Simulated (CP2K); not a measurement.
# revPBE-D3(BJ)/TZV2P-MOLOPT-PBE-GTH (core potential) run of C2H5Br (SMILES CCBr)

Aim: the energy of C2H5Br. 

The calculation is run with CP2K 2026.2.

2 further runs of the same task are left out: 2 set aside as unsound or not needed.

### Step 1. Starting point

C2H5Br: 8 atoms, total charge 0, spin state singlet. SMILES: `CCBr`. The shape is that of a PBE0-D4/def2-TZVP optimisation.

Bond lengths: C1–C2 1.506 Å, C2–Br3 1.950 Å, C1–H4 1.095 Å, C1–H5 1.091 Å, C1–H6 1.091 Å, C2–H7 1.088 Å, C2–H8 1.088 Å. Some angles: C1–C2–Br3 111.6°, C1–C2–H7 112.5°, C1–C2–H8 112.5°, Br3–C2–H7 105.3°, Br3–C2–H8 105.3°, C2–C1–H4 109.4°, C2–C1–H5 111.3°, C2–C1–H6 111.3°, H7–C2–H8 109.2°, H4–C1–H5 108.3°.

### Step 2. A single-point energy at revPBE-D3(BJ)/TZV2P-MOLOPT-PBE-GTH (core potential)

job.inp

```
&GLOBAL
  PROJECT job
  RUN_TYPE ENERGY
  PRINT_LEVEL MEDIUM
&END GLOBAL
&FORCE_EVAL
  METHOD Quickstep
  &DFT
    BASIS_SET_FILE_NAME BASIS_MOLOPT_UZH
    POTENTIAL_FILE_NAME POTENTIAL_UZH
    CHARGE 0
    MULTIPLICITY 1
    &QS
      METHOD GPW
      EPS_DEFAULT 1.0E-10
    &END QS
    ! real-space grids
    &MGRID
      CUTOFF 400
      REL_CUTOFF 50
      NGRIDS 4
    &END MGRID
    ! no periodic images
    &POISSON
      PERIODIC NONE
      POISSON_SOLVER MULTIPOLE
    &END POISSON
    &SCF
      SCF_GUESS ATOMIC
      EPS_SCF 1.0E-06
      MAX_SCF 150
      ADDED_MOS 10
      &DIAGONALIZATION
        ALGORITHM STANDARD
      &END DIAGONALIZATION
      &MIXING
        METHOD BROYDEN_MIXING
        ALPHA 0.2
        NBUFFER 8
      &END MIXING
    &END SCF
    &XC
      &XC_FUNCTIONAL
        &PBE
          PARAMETRIZATION REVPBE
        &END PBE
      &END XC_FUNCTIONAL
      &VDW_POTENTIAL
        POTENTIAL_TYPE PAIR_POTENTIAL
        &PAIR_POTENTIAL
          TYPE DFTD3(BJ)
          PARAMETER_FILE_NAME dftd3.dat
          REFERENCE_FUNCTIONAL revPBE
          R_CUTOFF 15
        &END PAIR_POTENTIAL
      &END VDW_POTENTIAL
    &END XC
    &PRINT
      &MOMENTS
        PERIODIC F
        REFERENCE COM
        MAX_MOMENT 1
      &END MOMENTS
      &MO ON
        ENERGIES T
        OCCUPATION_NUMBERS T
        NDIGITS 6
        &EACH
          QS_SCF 0
        &END EACH
        ADD_LAST NUMERIC
      &END MO
      &HIRSHFELD OFF
      &END HIRSHFELD
    &END PRINT
  &END DFT
  &SUBSYS
    &CELL
      ABC [angstrom] 10.4 9.7 9.2
      PERIODIC NONE
    &END CELL
    &COORD
      C     -0.429100     0.590100    -0.328800
      C      0.243000    -0.639200     0.222500
      Br     1.994500    -0.223400     0.972400
      H     -1.406200     0.316400    -0.739300
      H      0.162900     1.040400    -1.126700
      H     -0.582800     1.339300     0.449000
      H      0.428800    -1.390300    -0.542500
      H     -0.318900    -1.090600     1.037600
    &END COORD
    &TOPOLOGY
      &CENTER_COORDINATES
      &END CENTER_COORDINATES
    &END TOPOLOGY
    &KIND C
      BASIS_SET TZV2P-MOLOPT-PBE-GTH-q4
      POTENTIAL GTH-PBE-q4
    &END KIND
    &KIND Br
      BASIS_SET TZV2P-MOLOPT-PBE-GTH-q7
      POTENTIAL GTH-PBE-q7
    &END KIND
    &KIND H
      BASIS_SET TZV2P-MOLOPT-PBE-GTH-q1
      POTENTIAL GTH-PBE-q1
    &END KIND
  &END SUBSYS
&END FORCE_EVAL
```

Command:

```bash
OMP_NUM_THREADS=1 cp2k.psmp job.inp > job.out
```

Q: Predict the results. Wanted: total energy; dipole moment; HOMO energy; LUMO energy; HOMO–LUMO gap; dispersion energy.

Computed results:

At revPBE-D3(BJ)/TZV2P-MOLOPT-PBE-GTH (core potential):

```
         quantity          value
     total energy   -27.83637 Eh
    dipole moment         2.12 D
      HOMO energy       -6.43 eV
      LUMO energy       -0.81 eV
    HOMO–LUMO gap        5.63 eV
dispersion energy  -35.43 kJ/mol
```

The measured dipole moment is 2.03 D (NIST CCCBDB); the computed value is 0.09 D (4 %) too high.

**Sources of the measured values.**

NIST CCCBDB quotes, for the gas: dipole moment 2.03 D.

Timing: the CP2K run behind this (8 atoms in its input) took 33 s (wall time) on one thread of Arm Neoverse V1. The host was shared with other jobs.
